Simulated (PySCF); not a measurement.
# SiH2IF (SMILES F[SiH2]I): BMK/ccECP-cc-pVTZ (core potential)

Aim: the energy change on altering one bond length of SiH2IF at BMK/ccECP-cc-pVTZ (core potential), from 2 runs. Input form: a Python script.

The calculation is run with PySCF 2.14.0.

8 further runs of the same task are left out: 2 that didn't finish, 6 set aside as unsound or not needed.

## Step 1: The molecule

SiH2IF has 5 atoms, charge 0, and is taken as a singlet. As SMILES, `F[SiH2]I`. Geometry: relaxed at PBE0-D4/def2-TZVP.

Bond lengths: F1–Si2 1.592 Å, Si2–I3 2.422 Å, Si2–H4 1.476 Å, Si2–H5 1.477 Å. Angles: F1–Si2–I3 109.3°, F1–Si2–H4 108.3°, F1–Si2–H5 108.3°, I3–Si2–H4 108.9°, I3–Si2–H5 108.9°, H4–Si2–H5 113.0°.

## Step 2: Energy and gradient at BMK/ccECP-cc-pVTZ (core potential)

Input file input.py:

```python
from pyscf import gto, dft

mol = gto.Mole()
mol.atom = '''
F     -0.788205    -0.478479     2.923784
Si     0.257948    -0.267018     0.110171
I     -2.324174     2.687002    -2.244995
H      0.075778    -2.781866    -1.084514
H      2.872762     0.701088     0.217319
'''
mol.max_memory = 1860
mol.ecp = 'ccecp'
mol.spin = 0
mol.charge = 0
mol.unit = 'bohr'
mol.verbose = 4
mol.symmetry = True
mol.basis = 'ccecp-cc-pvtz'
mol.build()

mf = dft.RKS(mol, xc='hyb_mgga_x_bmk,gga_c_bmk')
mf.kernel()

etot = mf.e_tot
print(f'total energy: {etot:.8f} hartree')
grad = mf.nuc_grad_method().kernel()
```

Started as:

```
$ OMP_NUM_THREADS=1 python input.py
```

The log of the run:

```text
PySCF version 2.14.0

[INPUT] num. atoms = 5
[INPUT] num. electrons = 20
[INPUT] charge = 0
[INPUT] spin (= nelec alpha-beta = 2S) = 0
[INPUT] symmetry True subgroup None
[INPUT] Mole.unit = bohr
[INPUT] Symbol           X                Y                Z      unit          X                Y                Z       unit  Magmom
[INPUT]  1 F     -0.417100123533  -0.253200182704   1.547199862453 AA   -0.788205000000  -0.478479000000   2.923784000000 Bohr   0.0
[INPUT]  2 Si     0.136500203202  -0.141299840505   0.058299982504 AA    0.257948000000  -0.267018000000   0.110171000000 Bohr   0.0
[INPUT]  3 I     -1.229899915013   1.421900224096  -1.188000192629 AA   -2.324174000000   2.687002000000  -2.244995000000 Bohr   0.0
[INPUT]  4 H      0.040099990689  -1.472100091033  -0.573900093724 AA    0.075778000000  -2.781866000000  -1.084514000000 Bohr   0.0
[INPUT]  5 H      1.520200182797   0.370999792449   0.115000262300 AA    2.872762000000   0.701088000000   0.217319000000 Bohr   0.0

nuclear repulsion = 31.6200736282831
point group symmetry = C1
symmetry origin: [0. 0. 0.]
symmetry axis x: [1. 0. 0.]
symmetry axis y: [0. 1. 0.]
symmetry axis z: [0. 0. 1.]
num. orbitals of irrep A = 115
number of shells = 39
number of NR pGTOs = 237
number of NR cGTOs = 115
basis = ccecp-cc-pvtz
ecp = ccecp

******** <class 'pyscf.dft.rks.RKS'> ********
method = RKS
initial guess = minao
damping factor = 0
level_shift factor = 0
DIIS = <class 'pyscf.scf.diis.CDIIS'>
diis_start_cycle = 1
diis_space = 8
diis_damp = 0
SCF conv_tol = 1e-09
SCF conv_tol_grad = None
SCF max_cycles = 50
direct_scf = True
direct_scf_tol = 1e-13
XC library pyscf.dft.libxc version 7.0.0
    S. Lehtola, C. Steigemann, M. J.T. Oliveira, and M. A.L. Marques.,  SoftwareX 7, 1–5 (2018)
XC functionals = hyb_mgga_x_bmk,gga_c_bmk
radial grids:
    Treutler-Ahlrichs [JCP 102, 346 (1995); DOI:10.1063/1.469408] (M4) radial grids

becke partition: Becke, JCP 88, 2547 (1988); DOI:10.1063/1.454033
pruning grids: <function nwchem_prune>
grids dens level: 3
symmetrized grids: True
atomic radii adjust function: <function treutler_atomic_radii_adjust>
small_rho_cutoff = 0
Set gradient conv threshold to 3.16228e-05
Initial guess from minao.
tot grids = 75016
init E= -40.3650624530559
  HOMO = -0.305301460908077  LUMO = -0.016684465342435  gap/eV = 7.85367
cycle= 1 E= -40.6852893778346  delta_E= -0.32  |g|= 0.47  |ddm|= 3.31
  HOMO = -0.311051299636414  LUMO = -0.000119390017132126  gap/eV = 8.46089
cycle= 2 E= -40.6688405225029  delta_E= 0.0164  |g|= 0.611  |ddm|= 1.12
  HOMO = -0.309458708053127  LUMO = 0.0148181867915229  gap/eV = 8.82402
cycle= 3 E= -40.7250521681479  delta_E= -0.0562  |g|= 0.052  |ddm|= 0.567
  HOMO = -0.311017339494984  LUMO = 0.0197960465276772  gap/eV = 9.00189
cycle= 4 E= -40.725710829447  delta_E= -0.000659  |g|= 0.0278  |ddm|= 0.111
  HOMO = -0.309257954026365  LUMO = 0.0173212895556767  gap/eV = 8.88667
cycle= 5 E= -40.7259387403988  delta_E= -0.000228  |g|= 0.0129  |ddm|= 0.0702
  HOMO = -0.310053227522781  LUMO = 0.0184382046023086  gap/eV = 8.93871
cycle= 6 E= -40.7259972234386  delta_E= -5.85e-05  |g|= 0.00272  |ddm|= 0.0299
  HOMO = -0.30989968647815  LUMO = 0.018290421941128  gap/eV = 8.93051
cycle= 7 E= -40.7259997844027  delta_E= -2.56e-06  |g|= 0.000393  |ddm|= 0.00477
  HOMO = -0.309906246706864  LUMO = 0.0182982560052203  gap/eV = 8.93090
cycle= 8 E= -40.725999845193  delta_E= -6.08e-08  |g|= 0.000137  |ddm|= 0.000835
  HOMO = -0.30991860775033  LUMO = 0.0182886712947268  gap/eV = 8.93097
cycle= 9 E= -40.725999852455  delta_E= -7.26e-09  |g|= 7.21e-05  |ddm|= 0.000357
  HOMO = -0.309911579989522  LUMO = 0.0182925111937815  gap/eV = 8.93089
cycle= 10 E= -40.7259998551043  delta_E= -2.65e-09  |g|= 3.34e-05  |ddm|= 0.000258
  HOMO = -0.309910604396017  LUMO = 0.0182905738598567  gap/eV = 8.93081
cycle= 11 E= -40.7259998555645  delta_E= -4.6e-10  |g|= 1.59e-05  |ddm|= 0.00011
  HOMO = -0.309910989383224  LUMO = 0.0182910864761414  gap/eV = 8.93083
Extra cycle  E= -40.7259998556275  delta_E= -6.3e-11  |g|= 1.24e-05  |ddm|= 3.22e-05
converged SCF energy = -40.7259998556275
total energy: -40.72599986 hartree

******** <class 'pyscf.grad.rks.Gradients'> for <class 'pyscf.dft.rks.RKS'> ********
unit = Eh/Bohr
grid_response = False
--------------- RKS gradients ---------------
         x                y                z
0 F     0.0070534828     0.0012925294    -0.0184633059
1 Si    -0.0124347837     0.0054980625     0.0123631766
2 I     0.0072316090    -0.0081949583     0.0064885776
3 H    -0.0001603080     0.0002947356     0.0001269790
4 H    -0.0002618678     0.0000364989    -0.0000945722
----------------------------------------------
```

Run time: 49 s. Hardware: 1 thread of Arm Neoverse V2, shared host; peak memory 1.2 GiB.

## Step 3: The distorted shape

Input file calc.py:

```python
import pyscf.grad
from pyscf import gto, dft

mol = gto.Mole()
mol.atom = '''
F     -0.142674    -1.216984     3.512576
Si     0.903478    -1.005523     0.698962
I     -2.324174     2.687002    -2.244995
H      0.721308    -3.520371    -0.495722
H      3.518292    -0.037417     0.806110
'''
mol.ecp = {'F': 'ccecp', 'Si': 'ccecp', 'I': 'ccecp', 'H': 'ccecp'}
mol.verbose = 4
mol.basis = 'ccecp-cc-pvtz'
mol.unit = 'bohr'
mol.symmetry = True
mol.max_memory = 1860
mol.build()

mf = dft.RKS(mol)
mf.xc = 'hyb_mgga_x_bmk,gga_c_bmk'
mf.kernel()

energy = mf.e_tot
print('Final energy', energy)
grad = mf.Gradients().kernel()
```

Started as:

```
$ OMP_NUM_THREADS=1 python calc.py
```

The log of the run:

```text
PySCF version 2.14.0

[INPUT] num. atoms = 5
[INPUT] num. electrons = 20
[INPUT] charge = 0
[INPUT] spin (= nelec alpha-beta = 2S) = 0
[INPUT] symmetry True subgroup None
[INPUT] Mole.unit = bohr
[INPUT] Symbol           X                Y                Z      unit          X                Y                Z       unit  Magmom
[INPUT]  1 F     -0.075499829391  -0.644000198854   1.858775170825 AA   -0.142674000000  -1.216984000000   3.512576000000 Bohr   0.0
[INPUT]  2 Si     0.478099968168  -0.532099856656   0.369874761699 AA    0.903478000000  -1.005523000000   0.698962000000 Bohr   0.0
[INPUT]  3 I     -1.229899915013   1.421900224096  -1.188000192629 AA   -2.324174000000   2.687002000000  -2.244995000000 Bohr   0.0
[INPUT]  4 H      0.381699755654  -1.862900107184  -0.262324785352 AA    0.721308000000  -3.520371000000  -0.495722000000 Bohr   0.0
[INPUT]  5 H      1.861799947762  -0.019800223701   0.426575041495 AA    3.518292000000  -0.037417000000   0.806110000000 Bohr   0.0

nuclear repulsion = 28.9426809235493
point group symmetry = C1
symmetry origin: [0. 0. 0.]
symmetry axis x: [1. 0. 0.]
symmetry axis y: [0. 1. 0.]
symmetry axis z: [0. 0. 1.]
num. orbitals of irrep A = 115
number of shells = 39
number of NR pGTOs = 237
number of NR cGTOs = 115
basis = ccecp-cc-pvtz
ecp = {'F': 'ccecp', 'Si': 'ccecp', 'I': 'ccecp', 'H': 'ccecp'}

******** <class 'pyscf.dft.rks.RKS'> ********
method = RKS
initial guess = minao
damping factor = 0
level_shift factor = 0
DIIS = <class 'pyscf.scf.diis.CDIIS'>
diis_start_cycle = 1
diis_space = 8
diis_damp = 0
SCF conv_tol = 1e-09
SCF conv_tol_grad = None
SCF max_cycles = 50
direct_scf = True
direct_scf_tol = 1e-13
XC library pyscf.dft.libxc version 7.0.0
    S. Lehtola, C. Steigemann, M. J.T. Oliveira, and M. A.L. Marques.,  SoftwareX 7, 1–5 (2018)
XC functionals = hyb_mgga_x_bmk,gga_c_bmk
radial grids:
    Treutler-Ahlrichs [JCP 102, 346 (1995); DOI:10.1063/1.469408] (M4) radial grids

becke partition: Becke, JCP 88, 2547 (1988); DOI:10.1063/1.454033
pruning grids: <function nwchem_prune>
grids dens level: 3
symmetrized grids: True
atomic radii adjust function: <function treutler_atomic_radii_adjust>
small_rho_cutoff = 0
Set gradient conv threshold to 3.16228e-05
[... 1 set-up line as earlier in the session ...]
tot grids = 75016
init E= -40.2620757466265
  HOMO = -0.3004534516275  LUMO = -0.100404400282701  gap/eV = 5.44361
cycle= 1 E= -40.6261633905902  delta_E= -0.364  |g|= 0.495  |ddm|= 3.19
  HOMO = -0.254181285704448  LUMO = -0.0988339457576979  gap/eV = 4.22722
cycle= 2 E= -40.6004597042384  delta_E= 0.0257  |g|= 0.663  |ddm|= 1.64
  HOMO = -0.290530915493932  LUMO = -0.076429218032964  gap/eV = 5.82600
cycle= 3 E= -40.6921325895968  delta_E= -0.0917  |g|= 0.0533  |ddm|= 0.827
  HOMO = -0.302537879697952  LUMO = -0.0682959310800588  gap/eV = 6.37405
cycle= 4 E= -40.6931133563043  delta_E= -0.000981  |g|= 0.0267  |ddm|= 0.178
  HOMO = -0.297693090281337  LUMO = -0.0687140211697013  gap/eV = 6.23084
cycle= 5 E= -40.6933014613779  delta_E= -0.000188  |g|= 0.0148  |ddm|= 0.0814
  HOMO = -0.299725129486564  LUMO = -0.0682113132948101  gap/eV = 6.29981
cycle= 6 E= -40.6933716207082  delta_E= -7.02e-05  |g|= 0.00464  |ddm|= 0.0349
  HOMO = -0.299808422656411  LUMO = -0.0688170690262115  gap/eV = 6.28559
cycle= 7 E= -40.693380291713  delta_E= -8.67e-06  |g|= 0.000973  |ddm|= 0.00847
  HOMO = -0.299587127613798  LUMO = -0.0686656760164284  gap/eV = 6.28369
cycle= 8 E= -40.6933806521974  delta_E= -3.6e-07  |g|= 0.000287  |ddm|= 0.00249
  HOMO = -0.299631803731457  LUMO = -0.0686951582550948  gap/eV = 6.28411
cycle= 9 E= -40.6933806866329  delta_E= -3.44e-08  |g|= 0.000149  |ddm|= 0.000846
  HOMO = -0.299599931902094  LUMO = -0.0686883433851753  gap/eV = 6.28342
cycle= 10 E= -40.6933806964467  delta_E= -9.81e-09  |g|= 6.56e-05  |ddm|= 0.000533
  HOMO = -0.299608868501371  LUMO = -0.0686953860962352  gap/eV = 6.28348
cycle= 11 E= -40.6933806985012  delta_E= -2.05e-09  |g|= 2.74e-05  |ddm|= 0.000287
  HOMO = -0.299611313334125  LUMO = -0.0686939576584076  gap/eV = 6.28358
cycle= 12 E= -40.6933806987425  delta_E= -2.41e-10  |g|= 8.07e-06  |ddm|= 6.57e-05
  HOMO = -0.299611854372875  LUMO = -0.0686939709103631  gap/eV = 6.28360
Extra cycle  E= -40.6933806987578  delta_E= -1.52e-11  |g|= 7.95e-06  |ddm|= 2.29e-05
converged SCF energy = -40.6933806987578
Final energy -40.69338069875777

******** <class 'pyscf.grad.rks.Gradients'> for <class 'pyscf.dft.rks.RKS'> ********
unit = Eh/Bohr
grid_response = False
--------------- RKS gradients ---------------
         x                y                z
0 F     0.0074874994    -0.0010380154    -0.0130945467
1 Si     0.0151736275    -0.0244131583     0.0328121147
2 I    -0.0256703335     0.0293441414    -0.0234281336
3 H     0.0027724077    -0.0014314160     0.0023997691
4 H     0.0012862446    -0.0033318965     0.0015510456
----------------------------------------------
```

Wall time 50 s (1 thread of Arm Neoverse V2, shared host); peak memory 1.2 GiB.

## Step 4: Outcome

Level: BMK/ccECP-cc-pVTZ (core potential).

| quantity | value |
| --- | --- |
| first shape: total energy | -40.72600 Eh |
| first shape: dipole moment | 1.31 D |
| first shape: HOMO energy | -8.43 eV |
| first shape: LUMO energy | 0.50 eV |
| first shape: HOMO–LUMO gap | 8.93 eV |
| first shape: largest force on an atom | 1.019 eV/Å |
| distorted shape: total energy | -40.69338 Eh |
| distorted shape: dipole moment | 2.32 D |
| distorted shape: HOMO energy | -8.15 eV |
| distorted shape: LUMO energy | -1.87 eV |
| distorted shape: HOMO–LUMO gap | 6.28 eV |
| distorted shape: largest force on an atom | 2.339 eV/Å |
| energy change with the Si2–I3 bond stretched from 2.422 to 3.027 Å | 0.888 eV |

With the Si2–I3 bond stretched from 2.422 to 3.027 Å the energy rises by 0.89 eV (85.6 kJ/mol). The first shape isn't relaxed at this level, so the change isn't measured from a minimum. The largest force (first shape) is 1.02 eV/Å: the shape isn't a stationary point for this species at this level.
